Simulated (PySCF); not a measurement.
# How the numerical set-up moves the result for SnH, part 2 of 2

PySCF 2.14.0; each run moves one setting of the base script, with the edits that it forces. Earlier steps stand in the parts before.

### Step 4. Integration grid 1

Edit 2 changes integration grid: default → 1.

input.py

```python
from pyscf import gto, dft

mol = gto.M(
    atom='Sn 0 0 0; H 0 0 1.92',
    basis='ano-rcc-vdzp',
    charge=0,
    spin=1,
    verbose=4,
)
mf = dft.UKS(mol, xc='bhandhlyp')
mf = mf.sfx2c1e()
mf.grids.level = 1
mf.kernel()
mf.analyze()
print('orbital energies (hartree):', [e[max(0, n-3):n+3].round(4) for e, n in zip(mf.mo_energy, mol.nelec)])
```

The run is started by

```sh
$ python input.py
```

The log of the run:

```text
PySCF version 2.14.0

[INPUT] verbose = 4
[INPUT] num. atoms = 2
[INPUT] num. electrons = 51
[INPUT] charge = 0
[INPUT] spin (= nelec alpha-beta = 2S) = 1
[INPUT] symmetry False subgroup None
[INPUT] Mole.unit = angstrom
[INPUT] Symbol           X                Y                Z      unit          X                Y                Z       unit  Magmom
[INPUT]  1 Sn     0.000000000000   0.000000000000   0.000000000000 AA    0.000000000000   0.000000000000   0.000000000000 Bohr   0.0
[INPUT]  2 H      0.000000000000   0.000000000000   1.920000000000 AA    0.000000000000   0.000000000000   3.628274159165 Bohr   0.0

nuclear repulsion = 13.780656534375
number of shells = 6
number of NR pGTOs = 199
number of NR cGTOs = 48
basis = ano-rcc-vdzp
ecp = {}

******** <class 'pyscf.x2c.sfx2c1e.sfX2C1eUKS'> ********
method = sfX2C1eUKS
initial guess = minao
damping factor = 0
level_shift factor = 0
DIIS = <class 'pyscf.scf.diis.CDIIS'>
diis_start_cycle = 1
diis_space = 8
diis_damp = 0
SCF conv_tol = 1e-09
SCF conv_tol_grad = None
SCF max_cycles = 50
direct_scf = True
direct_scf_tol = 1e-13
number electrons alpha = 26  beta = 25
XC library pyscf.dft.libxc version 7.0.0
    S. Lehtola, C. Steigemann, M. J.T. Oliveira, and M. A.L. Marques.,  SoftwareX 7, 1–5 (2018)
XC functionals = bhandhlyp
    A. D. Becke.,  J. Chem. Phys. 98, 1372 (1993)
    Defined through Gaussian implementation.
radial grids:
    Treutler-Ahlrichs [JCP 102, 346 (1995); DOI:10.1063/1.469408] (M4) radial grids

becke partition: Becke, JCP 88, 2547 (1988); DOI:10.1063/1.454033
pruning grids: <function nwchem_prune>
grids dens level: 1
symmetrized grids: False
atomic radii adjust function: <function treutler_atomic_radii_adjust>
small_rho_cutoff = 0

******** <class 'pyscf.x2c.sfx2c1e.SpinFreeX2CHelper'> ********
approx = 1e
xuncontract = 1
Set gradient conv threshold to 3.16228e-05
tot grids = 10504
init E= -6176.85241045666

[... the frontier-level lines of each cycle are left out ...]

cycle= 1 E= -6177.03134084374  delta_E= -0.179  |g|= 0.072  |ddm|= 1.22
cycle= 2 E= -6177.03567534906  delta_E= -0.00433  |g|= 0.0363  |ddm|= 0.205
cycle= 3 E= -6177.03645762047  delta_E= -0.000782  |g|= 0.0118  |ddm|= 0.0587
cycle= 4 E= -6177.03651309922  delta_E= -5.55e-05  |g|= 0.0026  |ddm|= 0.0111
cycle= 5 E= -6177.03651906156  delta_E= -5.96e-06  |g|= 0.000747  |ddm|= 0.00457
cycle= 6 E= -6177.0365200916  delta_E= -1.03e-06  |g|= 0.000432  |ddm|= 0.00216
cycle= 7 E= -6177.03652060259  delta_E= -5.11e-07  |g|= 0.000211  |ddm|= 0.0019
cycle= 8 E= -6177.03652081644  delta_E= -2.14e-07  |g|= 5.83e-05  |ddm|= 0.00192
cycle= 9 E= -6177.03652083483  delta_E= -1.84e-08  |g|= 8.34e-06  |ddm|= 0.000722
cycle= 10 E= -6177.03652083511  delta_E= -2.87e-10  |g|= 1.29e-06  |ddm|= 9.28e-05
Extra cycle  E= -6177.03652083512  delta_E= -6.37e-12  |g|= 7.59e-07  |ddm|= 6.44e-06
converged SCF energy = -6177.03652083512  <S^2> = 0.75230138  2S+1 = 2.0023001
**** SCF Summaries ****
Total Energy =                       -6177.036520835121337
Nuclear Repulsion Energy =              13.780656534375002
One-electron Energy =                -8518.770854707790932
Two-electron Energy =                 2327.953677338294256
Two-electron Coulomb Energy =         2495.053837731767544
DFT Exchange-Correlation Energy =     -167.100160393473118
**** MO energy ****
                             alpha | beta                alpha | beta
MO #1   energy= -1071.41987884577  | -1071.41902744147  occ= 1 | 1
MO #2   energy= -163.499073575704  | -163.498953132272  occ= 1 | 1
MO #3   energy= -146.751287683685  | -146.751227693997  occ= 1 | 1
MO #4   energy= -146.750861014394  | -146.749868615326  occ= 1 | 1
MO #5   energy= -146.749981376558  | -146.749290927055  occ= 1 | 1
MO #6   energy= -32.3041427822929  | -32.3033172230549  occ= 1 | 1
MO #7   energy= -26.7506119547186  | -26.7504662482801  occ= 1 | 1
MO #8   energy= -26.7483168674031  | -26.7463042166442  occ= 1 | 1
MO #9   energy= -26.7465517271429  | -26.7452196777363  occ= 1 | 1
MO #10  energy= -18.1640764389058  | -18.1639188002607  occ= 1 | 1
MO #11  energy= -18.163392921311   | -18.1628444179889  occ= 1 | 1
MO #12  energy= -18.1627221946817  | -18.1626976213041  occ= 1 | 1
MO #13  energy= -18.1601607693269  | -18.1594483869051  occ= 1 | 1
MO #14  energy= -18.1601284971068  | -18.1594030846133  occ= 1 | 1
MO #15  energy= -5.41520858969862  | -5.41293182827845  occ= 1 | 1
MO #16  energy= -3.69411334792704  | -3.69404842247863  occ= 1 | 1
MO #17  energy= -3.68725973290474  | -3.68270832873771  occ= 1 | 1
MO #18  energy= -3.68302702336432  | -3.67989038905637  occ= 1 | 1
MO #19  energy= -1.15022381008058  | -1.14884073948829  occ= 1 | 1
MO #20  energy= -1.14780474739969  | -1.14476649758458  occ= 1 | 1
MO #21  energy= -1.14505198245299  | -1.14359493088315  occ= 1 | 1
MO #22  energy= -1.13771348949628  | -1.13342711182703  occ= 1 | 1
MO #23  energy= -1.13639472825391  | -1.13208012269468  occ= 1 | 1
MO #24  energy= -0.51102305634397  | -0.480697253851998 occ= 1 | 1
MO #25  energy= -0.299759320400793 | -0.293094138100266 occ= 1 | 1
MO #26  energy= -0.210165911700072 | -0.0788752110009767 occ= 1 | 0
MO #27  energy= -0.0861657745567301 | -0.0521868877235478 occ= 0 | 0
MO #28  energy= 0.0380335889068046 | 0.0434044922467214 occ= 0 | 0
MO #29  energy= 0.234390425070502  | 0.235033410664174  occ= 0 | 0
MO #30  energy= 0.307701130353384  | 0.315296974054552  occ= 0 | 0
MO #31  energy= 0.314461877537854  | 0.333479573136739  occ= 0 | 0
MO #32  energy= 0.351182269390522  | 0.35470593144215   occ= 0 | 0
MO #33  energy= 0.549752947483281  | 0.557359041820421  occ= 0 | 0
MO #34  energy= 0.555867081582928  | 0.573137687023618  occ= 0 | 0
MO #35  energy= 0.626967378076385  | 0.654714735744671  occ= 0 | 0
MO #36  energy= 0.627734082045893  | 0.655235094612521  occ= 0 | 0
MO #37  energy= 0.692641328975844  | 0.70073317342164   occ= 0 | 0
MO #38  energy= 0.897863458530192  | 0.902963861505004  occ= 0 | 0
MO #39  energy= 1.12071349818655   | 1.11962029869175   occ= 0 | 0
MO #40  energy= 1.1225818592245    | 1.12938666810307   occ= 0 | 0
MO #41  energy= 1.54741109016456   | 1.54911951495165   occ= 0 | 0
MO #42  energy= 1.91773907661946   | 1.92129636886036   occ= 0 | 0
MO #43  energy= 1.91784264710831   | 1.92156641069314   occ= 0 | 0
MO #44  energy= 1.92415089115545   | 1.92679399023645   occ= 0 | 0
MO #45  energy= 1.92422817244217   | 1.92693743941757   occ= 0 | 0
MO #46  energy= 1.94408144899256   | 1.9447028636858    occ= 0 | 0
MO #47  energy= 1.95403460269055   | 1.95737728660968   occ= 0 | 0
MO #48  energy= 2.09000999750405   | 2.09055127999737   occ= 0 | 0

To work with the spin densities directly, `use mulliken_meta_spin()` only printing them here.

 ** Mulliken spin pop alpha/beta on meta-lowdin orthogonal AOs **
 ** Mulliken Spin Density (per AO)  **
spin_pop of  0 Sn 1s       -0.00000
spin_pop of  0 Sn 2s       -0.00000
spin_pop of  0 Sn 3s       -0.00000
spin_pop of  0 Sn 4s       -0.00000
spin_pop of  0 Sn 5s        0.00855
spin_pop of  0 Sn 6s       -0.00046
spin_pop of  0 Sn 2px       0.00000
spin_pop of  0 Sn 2py       0.00000
spin_pop of  0 Sn 2pz       0.00000
spin_pop of  0 Sn 3px       0.00000
spin_pop of  0 Sn 3py       0.00000
spin_pop of  0 Sn 3pz       0.00000
spin_pop of  0 Sn 4px       0.00000
spin_pop of  0 Sn 4py       0.00000
spin_pop of  0 Sn 4pz       0.00000
spin_pop of  0 Sn 5px       0.14339
spin_pop of  0 Sn 5py       0.85604
spin_pop of  0 Sn 5pz       0.01586
spin_pop of  0 Sn 6px       0.00006
spin_pop of  0 Sn 6py       0.00034
spin_pop of  0 Sn 6pz       0.00032
spin_pop of  0 Sn 3dxy     -0.00000
spin_pop of  0 Sn 3dyz     -0.00000
spin_pop of  0 Sn 3dz^2    -0.00000
spin_pop of  0 Sn 3dxz     -0.00000
spin_pop of  0 Sn 3dx2-y2   -0.00000
spin_pop of  0 Sn 4dxy     -0.00006
spin_pop of  0 Sn 4dyz     -0.00005
spin_pop of  0 Sn 4dz^2    -0.00005
spin_pop of  0 Sn 4dxz     -0.00002
spin_pop of  0 Sn 4dx2-y2   -0.00006
spin_pop of  0 Sn 5dxy     -0.00006
spin_pop of  0 Sn 5dyz      0.00007
spin_pop of  0 Sn 5dz^2     0.00038
spin_pop of  0 Sn 5dxz      0.00002
spin_pop of  0 Sn 5dx2-y2   -0.00006
spin_pop of  0 Sn 4f-3     -0.00000
spin_pop of  0 Sn 4f-2     -0.00000
spin_pop of  0 Sn 4f-1      0.00000
spin_pop of  0 Sn 4f+0     -0.00002
spin_pop of  0 Sn 4f+1      0.00000
spin_pop of  0 Sn 4f+2     -0.00000
spin_pop of  0 Sn 4f+3     -0.00000
spin_pop of  1 H 1s       -0.02423
spin_pop of  1 H 2s       -0.00009
spin_pop of  1 H 2px       0.00002
spin_pop of  1 H 2py       0.00012
spin_pop of  1 H 2pz      -0.00002
 ** Mulliken Spin Density (per atom)  **
spin density of  0 Sn =      1.02420
spin density of  1 H =     -0.02420
 ** Mulliken pop alpha/beta on meta-lowdin orthogonal AOs **
 ** Mulliken pop       alpha | beta **
pop of  0 Sn 1s        1.00000 | 1.00000
pop of  0 Sn 2s        1.00000 | 1.00000
pop of  0 Sn 3s        1.00000 | 1.00000
pop of  0 Sn 4s        1.00000 | 1.00000
pop of  0 Sn 5s        0.95539 | 0.94683
pop of  0 Sn 6s        0.00067 | 0.00113
pop of  0 Sn 2px       1.00000 | 1.00000
pop of  0 Sn 2py       1.00000 | 1.00000
pop of  0 Sn 2pz       1.00000 | 1.00000
pop of  0 Sn 3px       1.00000 | 1.00000
pop of  0 Sn 3py       1.00000 | 1.00000
pop of  0 Sn 3pz       1.00000 | 1.00000
pop of  0 Sn 4px       1.00000 | 1.00000
pop of  0 Sn 4py       1.00000 | 1.00000
pop of  0 Sn 4pz       0.99999 | 0.99999
pop of  0 Sn 5px       0.14339 | 0.00000
pop of  0 Sn 5py       0.85605 | 0.00000
pop of  0 Sn 5pz       0.49541 | 0.47955
pop of  0 Sn 6px       0.00006 | 0.00000
pop of  0 Sn 6py       0.00035 | 0.00000
pop of  0 Sn 6pz       0.00281 | 0.00249
pop of  0 Sn 3dxy      1.00000 | 1.00000
pop of  0 Sn 3dyz      1.00000 | 1.00000
pop of  0 Sn 3dz^2     1.00000 | 1.00000
pop of  0 Sn 3dxz      1.00000 | 1.00000
pop of  0 Sn 3dx2-y2    1.00000 | 1.00000
pop of  0 Sn 4dxy      0.99992 | 0.99998
pop of  0 Sn 4dyz      0.99994 | 0.99998
pop of  0 Sn 4dz^2     0.99976 | 0.99981
pop of  0 Sn 4dxz      0.99995 | 0.99997
pop of  0 Sn 4dx2-y2    0.99992 | 0.99998
pop of  0 Sn 5dxy      0.00014 | 0.00020
pop of  0 Sn 5dyz      0.00008 | 0.00001
pop of  0 Sn 5dz^2     0.00280 | 0.00242
pop of  0 Sn 5dxz      0.00004 | 0.00002
pop of  0 Sn 5dx2-y2    0.00014 | 0.00020
pop of  0 Sn 4f-3      0.00000 | 0.00000
pop of  0 Sn 4f-2      0.00001 | 0.00001
pop of  0 Sn 4f-1      0.00001 | 0.00000
pop of  0 Sn 4f+0      0.00007 | 0.00008
pop of  0 Sn 4f+1      0.00001 | 0.00001
pop of  0 Sn 4f+2      0.00001 | 0.00001
pop of  0 Sn 4f+3      0.00000 | 0.00000
pop of  1 H 1s        0.54057 | 0.56481
pop of  1 H 2s        0.00143 | 0.00152
pop of  1 H 2px       0.00002 | 0.00000
pop of  1 H 2py       0.00012 | 0.00000
pop of  1 H 2pz       0.00097 | 0.00099
In total            26.00000 | 25.00000
 ** Mulliken atomic charges   ( Nelec_alpha | Nelec_beta ) **
charge of  0Sn =      0.11046  (    25.45687     24.43267 )
charge of  1H =     -0.11046  (     0.54313      0.56733 )
Dipole moment(X, Y, Z, Debye): -0.00000, -0.00000, -0.99513
orbital energies (hartree): [array([-0.511 , -0.2998, -0.2102, -0.0862,  0.038 ,  0.2344]), array([-1.1321, -0.4807, -0.2931, -0.0789, -0.0522,  0.0434])]
```

It took 5.1 s on 1 thread, shared host.

This run: E(SCF) = -6177.036521 Eh (-0.0420 eV from the base), 10 cycles, ⟨S²⟩ = 0.752, μ = 1.00 D.

### Step 5. All runs together

The summary covers parts 1 to 2.

```tsv
run	E(SCF) (hartree)	from base (eV)	cycles	gap, α spin (eV)	SCF dipole (D)	functions
base	-6177.034979	0	10	3.37	1.00	48
integration grid 4	-6177.035132	-0.0042	10	3.37	1.00	48
integration grid 1	-6177.036521	-0.0420	10	3.37	1.00	48
```

Wall time on 1 thread, shared host, start-up included: base 6.5 s; integration grid 4 7.3 s; integration grid 1 5.1 s.

In words: The largest comparable shift of the SCF energy, -0.042 eV, comes with the run “integration grid 1”.
